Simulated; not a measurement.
# ZnO: response to strain

ZnO is deformed so: zz strain of -3 %. What stress and forces result, by LAPW, PAW and all-electron datasets made for the crystal?

Program: an electronic-structure code. Level of theory: DFT PBE, scalar-relativistic. These are calculated values, not measurements.

## (1) The starting structure

It takes space group P6_3mc (No. 186, hexagonal). The conventional cell has a = 3.249 Å, b = 3.249 Å, c = 5.204 Å, α = 90.00°, β = 90.00°, γ = 120.00°. Zn (site symmetry 3m) has 4 O at 1.97 to 1.99 Å as nearest neighbours. Around O (site symmetry 3m) lie 4 Zn at 1.97 to 1.99 Å.

Coordinates:

```cif
data_structure
_symmetry_space_group_name_H-M 'P 1'
_symmetry_Int_Tables_number 1
_cell_length_a 3.2494
_cell_length_b 3.2494
_cell_length_c 5.2038
_cell_angle_alpha 90.000
_cell_angle_beta 90.000
_cell_angle_gamma 120.000
_cell_volume 47.58
loop_
_atom_site_label
_atom_site_type_symbol
_atom_site_fract_x
_atom_site_fract_y
_atom_site_fract_z
_atom_site_occupancy
Zn1 Zn 0.33333 0.66667 0.00000 1
Zn2 Zn 0.66667 0.33333 0.50000 1
O1 O 0.33333 0.66667 0.38210 1
O2 O 0.66667 0.33333 0.88210 1
```

Atoms are numbered in the order of the input: Zn1, Zn2, O3, O4.

## (2) The deformed structure

Space group P6_3mc before, P6_3mc after.

## (3) Full-potential LAPW

Contents of input.yaml:

```yaml
crystal:
  lattice:
    - [3.2493987239, 0.0, 0.0]
    - [-1.6246993619, 2.8140618419, 0.0]
    - [0.0, 0.0, 5.047686]
  atoms:
    - { symbol: Zn, position: [0.3333333333, 0.6666666667, 0.0] }
    - { symbol: Zn, position: [0.6666666667, 0.3333333333, 0.5] }
    - { symbol: O, position: [0.3333333333, 0.6666666667, 0.3821] }
    - { symbol: O, position: [0.6666666667, 0.3333333333, 0.8821] }
kpoints:
  mp_grid: { grid: [11, 11, 6] }
  band_path:
    path:
      - [0.0, 0.0, 0.0]
      - [0.5, 0.0, 0.0]
      - [0.3333333333, 0.3333333333, 0.0]
      - [0.0, 0.0, 0.0]
      - [0.0, 0.0, 0.5]
      - [0.5, 0.0, 0.5]
      - [0.3333333333, 0.3333333333, 0.5]
      - [0.0, 0.0, 0.5]
      - [0.5, 0.0, 0.5]
    npoints: 5
scf:
  occupations: { method: fermi_dirac, width: 0.02 }
hamiltonian:
  xc: pbe
  pseudopotentials: { kind: all_electron, lapw: { basis_error: 0.0005 } }
output:
  forces: true
  stress: true
  eigenvalues: true
```

Command:

```sh
$ dft run input.yaml --threads 1 --pin off --max-ram 4096MiB --backend cpu --events-out ev --progress --plain --runs-dir out
```

The log of the run, shortened:

```text
LAPW: plane waves up to 11.293 Å⁻¹, error target 5.0e-4 eV per atom; small_component_spin mean_spin; O in spheres of 0.866 Å, 8 of its electrons in bands, Dirac shells []; Zn in spheres of 1.063 Å, 20 of its electrons in bands, Dirac shells []
[...]
Pseudopotentials: kind: all_electron
Pseudopotential: Zn, LAPW, valence charge 20, Koelling and Harmon's equation, gaussian nucleus
Pseudopotential: O, LAPW, valence charge 8, Koelling and Harmon's equation, gaussian nucleus
Functional definition: PBE
[...]
Crystal: 4 atoms, lattice volume = 46.156 Å³
Basis set: ecut = 485.862248528107 eV, 1105 PW (Γ), exchange–correlation at level 2
Bands: 34, of which v1, the nominal top of the filled ones, is band 28 counted from 1 (27 counted from 0)
Symmetry: 12 space group operations
Space group: P63mc (ITA 186), of the structure as read, at distance tolerance 3.6e-5 Å
k-points: 64 of 726 (time reversal used)
[...]
SCF iter   1: F=—  HF=-101846.675308 eV  |F-HF|=—  |Δ(HF+E_count)|=         —  Δρ=1.16e-1  dr2=7.38e0  ethr=1.32e-2  ⟨swp⟩=2.0  Hψ=13936  notcnv=0
[...]
the basis was enlarged: its passes take 663.0 KiB over the memory plan, 1 of 1 planned eigensolver slots
[...]
SCF iter   9: F=-101843.458259 eV  HF=-101843.458259 eV  |F-HF|=7.95e-9  |Δ(HF+E_count)|=   1.75e-8  Δρ=9.52e-6  dr2=3.96e-8  ethr=2.62e-9  ⟨swp⟩=3.0  Hψ=6517  notcnv=0
[...]
NSCF: frozen V_eff on 41 k-points
SCF converged after 9 iterations
Free energy (F): -101843.458259 eV
[...]
E sigma→0 (E₀):  -101843.458259 eV
Fermi energy:    10.024447 eV
[...]
--- Forces (eV/Å), atoms counted from 1 ---
  atom   1  Zn    -0.00000000    -0.00000000    -0.31934201
  atom   2  Zn     0.00000000     0.00000000    -0.31934201
  atom   3  O     -0.00000000    -0.00000000     0.31931086
  atom   4  O      0.00000000     0.00000000     0.31931086
[...]
--- Stress (GPa, compression-positive) ---
        7.168534       0.000000       0.000000
        0.000000       7.168534      -0.000000
        0.000000      -0.000000      15.214138
  P = ⅓ Tr σ = 9.8504 GPa (98.504 kbar)
--- Band table (eV; the first three rows and the last of 64) ---
[...]
```

It took 53 s on 1 thread of Intel Xeon 6975P-C (Granite Rapids), shared host; peak memory 0.59 GiB.

Read from it: pressure 9.85 GPa; gap 0.90 eV, direct at Γ; largest force 0.319 eV/Å.

## (4) PAW with frozen cores

Contents of input.yaml:

```yaml
crystal:
  lattice:
    - [3.2493987239, 0.0, 0.0]
    - [-1.6246993619, 2.8140618419, 0.0]
    - [0.0, 0.0, 5.047686]
  atoms:
    - { symbol: Zn, position: [0.3333333333, 0.6666666667, 0.0] }
    - { symbol: Zn, position: [0.6666666667, 0.3333333333, 0.5] }
    - { symbol: O, position: [0.3333333333, 0.6666666667, 0.3821] }
    - { symbol: O, position: [0.6666666667, 0.3333333333, 0.8821] }
kpoints:
  mp_grid: { grid: [11, 11, 6] }
scf:
  occupations: { method: fermi_dirac, width: 0.02 }
hamiltonian:
  xc: pbe
  pseudopotentials: { kind: paw }
output:
  forces: true
  stress: true
  eigenvalues: true
  efg: { contact_densities: true }
  write_density: true
  write_potential: true
  elf: true
  volumetric_format: npy
```

Command:

```sh
$ dft run input.yaml --threads 1 --pin off --max-ram 4096MiB --backend cpu --events-out ev --progress --plain --runs-dir out
```

The log of the run:

```text
Engine: dft
Pseudopotentials: kind: paw
Pseudopotential: Zn, paw, valence charge 12, recommended cutoff 420 eV (normal)
Pseudopotential: O, paw, valence charge 6, recommended cutoff 420 eV (normal)
[... 1 set-up line as earlier in the session ...]
  parameter kappa = 0.804
  parameter beta = 0.06672455060314922
  exchange = pbe_x(kappa = kappa, mu = beta*pi^2/3)
  correlation = pbe_c(beta = beta)
Crystal: 4 atoms, lattice volume = 46.156 Å³
Basis set: ecut = 420 eV, 905 PW (Γ), exchange–correlation on 48×48×72 points (8 copies of the dense FFT grid, shifted against one another)
Bands: 22, of which v1, the nominal top of the filled ones, is band 18 counted from 1 (17 counted from 0)
[... 2 set-up lines as earlier in the session ...]
k-points: 64 of 726 (time reversal used)
Non-local potential: Zn, projectors of the file, l = 0: 2, l = 1: 2, l = 2: 3, l = 3: 1
Non-local potential: O, projectors of the file, l = 0: 2, l = 1: 2, l = 2: 1
PAW form: soft (Blöchl's): semilocal exchange-correlation on the pseudo side does not see the compensation charge
PAW one-centre angular grid: Zn, 590 points (default); XC on 64 Gauss nodes
PAW one-centre angular grid: O, 110 points (default); XC on 64 Gauss nodes
Initial density: superposition of atomic densities (neutral atoms: chi_scale 0, normalization atom), corrected by the library's trained network
Initial wavefunctions: pseudopotential atomic-orbital guess
Functional: x = pbe(κ = 0.804, μ = 0.2195149727645171), c = pbe(β = 0.06672455060314922)
SCF iter   1: F=—  HF=-7773.576082 eV  |F-HF|=—  |Δ(HF+E_count)|=         —  Δρ=8.02e-4  dr2=1.07e-4  ethr=1.77e-3  ⟨swp⟩=6.0  Hψ=6395  notcnv=0
preconditioner: auto → Resta (q_TF=auto, 2.618 Å⁻¹)  ε∞=7.5  [insulator: Δε(μ)=0.888 eV  Ē_g=12.880 eV  σ=0.020 eV  W_gap=1.00  n_scr=22 (ndim 8)  ℏωp=32.8 eV  f_vac=0.035  D(μ)=0.00/eV (n_scr^D=0)  ε∞_Penn≈7.5]
SCF iter   2: F=—  HF=-7773.577316 eV  |F-HF|=—  |Δ(HF+E_count)|=   1.23e-3  Δρ=4.44e-4  dr2=3.47e-5  ethr=2.96e-7  ⟨swp⟩=2.8  Hψ=3569  notcnv=0
SCF iter   3: F=—  HF=-7773.577494 eV  |F-HF|=—  |Δ(HF+E_count)|=   1.77e-4  Δρ=2.55e-4  dr2=1.49e-5  ethr=9.63e-8  ⟨swp⟩=2.0  Hψ=2421  notcnv=0
SCF iter   4: F=—  HF=-7773.577536 eV  |F-HF|=—  |Δ(HF+E_count)|=   4.22e-5  Δρ=9.89e-5  dr2=3.22e-6  ethr=4.15e-8  ⟨swp⟩=2.0  Hψ=2488  notcnv=0
SCF iter   5: F=—  HF=-7773.577537 eV  |F-HF|=—  |Δ(HF+E_count)|=   9.60e-7  Δρ=2.90e-5  dr2=3.59e-7  ethr=8.96e-9  ⟨swp⟩=2.0  Hψ=2419  notcnv=0
SCF iter   6: F=-7773.577537 eV  HF=-7773.577537 eV  |F-HF|=6.26e-8  |Δ(HF+E_count)|=   1.82e-7  Δρ=1.25e-5  dr2=5.80e-8  ethr=2.78e-10  ⟨swp⟩=9.0  Hψ=10316  notcnv=0
SCF 1 converged in 6 iterations: F = -7773.577537 eV  dr2 = 5.80e-8
SCF converged after 6 iterations
Free energy (F): -7773.577537 eV
Harris-Foulkes:  -7773.577537 eV  (|F-HF|=6.26e-8)
Internal energy: -7773.577537 eV  (E = F + TS)
E sigma→0 (E₀):  -7773.577537 eV
Fermi energy:    8.119606 eV
--- Per-component energies (eV) ---
  E_band       = 78.907222
  E_kinetic    = 613.772176
  E_local      = -3959.287613  (includes V_loc(G=0)·N_el)
  E_nonlocal   = 1335.677048
  E_hartree    = 1629.373006
  E_xc         = -420.722987
  E_vxc        = -290.909032  (∫ρ·V_xc dr)
  E_paw        = -3980.455865  (= ΣΔE_a)
  E_vpaw       = -879.098514  (= ΣTr[D̂ρ^β])
  E_aug_tail   = 0.004225  (compensation charges beyond the density's cutoff)
  E_ewald      = -2991.937527
  E_smearing   = -0.000000  (= −TS)
  E_closure    = -0.000000  (closes the sum)
  Σ components = -7773.577537   (vs F -7773.577537, Δ=0.00e0)
--- Forces (eV/Å), atoms counted from 1 ---
  atom   1  Zn     0.00000000     0.00000000    -0.31986359
  atom   2  Zn    -0.00000000    -0.00000000    -0.31986359
  atom   3  O     -0.00000000    -0.00000000     0.31986084
  atom   4  O      0.00000000     0.00000000     0.31986084
  max |Σ_I F_I| component: 5.50e-6 eV/Å
--- Stress (GPa, compression-positive) ---
        7.266525       0.000000       0.000000
        0.000000       7.266525      -0.000000
        0.000000      -0.000000      15.313301
  P = ⅓ Tr σ = 9.9488 GPa (99.488 kbar)
--- PAW observables at the nuclei: V_zz in 10²¹ V/m², potentials from the cell's mean, atoms counted from 1 ---
  atom   1  Zn V_zz =    -0.637630   η = 0.0000   by run symmetry: allowed
            electrostatic potential = -3945.504912 V   contact ρ = 166591.957042 e/Å³
  atom   2  Zn V_zz =    -0.637630   η = 0.0000   by run symmetry: allowed
            electrostatic potential = -3945.504912 V   contact ρ = 166591.957042 e/Å³
  atom   3  O  V_zz =    -0.670305   η = 0.0000   by run symmetry: allowed
            electrostatic potential = -624.309691 V   contact ρ = 2156.664132 e/Å³
  atom   4  O  V_zz =    -0.670305   η = 0.0000   by run symmetry: allowed
            electrostatic potential = -624.309691 V   contact ρ = 2156.664132 e/Å³
--- Band table (eV; the first three rows and the last of 64) ---
  k-point 0: bands = ["-10.6339", "-9.8018", "1.8491", "1.8491", "1.9254", "1.9262", "2.0581", "2.0581", "3.0950", "3.0950", "3.3450", "3.3450", "3.6145", "6.7695", "6.7695", "7.6284", "7.6674", "7.6674", "8.5518", "12.9251", "16.3378", "20.4422"]
  k-point 1: bands = ["-10.5809", "-9.8603", "1.7865", "1.8542", "1.8542", "1.8602", "2.0344", "2.0344", "3.1195", "3.1195", "3.3372", "3.3372", "3.9579", "6.8313", "6.8313", "7.0876", "7.6088", "7.6088", "9.2043", "12.7260", "16.5145", "20.4371"]
  k-point 2: bands = ["-10.4341", "-10.0180", "1.6156", "1.7133", "1.8751", "1.8751", "1.9780", "1.9780", "3.1809", "3.1809", "3.3080", "3.3080", "4.6941", "6.3170", "6.9991", "6.9991", "7.4485", "7.4485", "10.2362", "12.1477", "17.0991", "19.7203"]
  k-point 63: bands = ["-9.7257", "-9.7257", "1.6744", "1.6744", "2.1003", "2.1003", "2.5603", "2.5603", "3.1443", "3.1443", "3.6410", "3.6410", "3.9687", "3.9687", "5.0006", "5.0006", "6.5107", "6.5107", "15.2966", "15.2966", "16.2538", "16.2538"]
```

It took 4.4 s on 1 thread of Intel Xeon 6975P-C (Granite Rapids), shared host; peak memory 0.43 GiB.

Result: pressure 9.95 GPa; gap on the k mesh 0.88 eV; largest force 0.320 eV/Å; Vzz Zn1 -0.64 (η = 0.00), O3 -0.67 (η = 0.00) (10²¹ V/m²).

Density in a lattice plane of the grid's cell (edges 3.25 and 5.05 Å, at 0.333 of the third edge), which holds Zn and O.

Ten even steps from ' ' (0.05 e/Å³) to '@' (37.36 e/Å³):
```
                    ....        
                  ........      
                  ........      
                    ....        
                                
                                
                                
                    ....        
                  ::==++::      
                ..--%%@@++..    
                  ::==++::      
                    ....        
                                
                                
                                
                                
                                
                                
                                
                                
```
Columns run along the first of these edges and rows up along the second, over one cell in 16 and 20 even steps from the bottom left corner. Atoms in the plane (fractional): Zn at (0.67, 0.50), O at (0.67, 0.88).

ELF in the same plane.

Ten even steps from '0' (0.00) to '9' (0.81):
```
2111124799889995
3111125898557997
3111136998657997
3100125899999986
2100013578998864
1000011233444322
1000001111111111
1111111110000111
1122211100000011
1244321100000011
2466532100000011
3567642111000111
3566642112222111
3455542111221112
2333321111111011
1111111000000000
1111110000110000
1111111123443211
1122212357887642
1122113589999973
```
Columns run along the first of these edges and rows up along the second, over one cell in 16 and 20 even steps from the bottom left corner. Atoms in the plane (fractional): Zn at (0.67, 0.50), O at (0.67, 0.88).

Both are smooth fields of the valence electrons: close to the nuclei they are not physical.

The highest ELF values outside the cores: 0.84 in the shell around O, 0.6 Å from O.

[end of part 1 of 2]
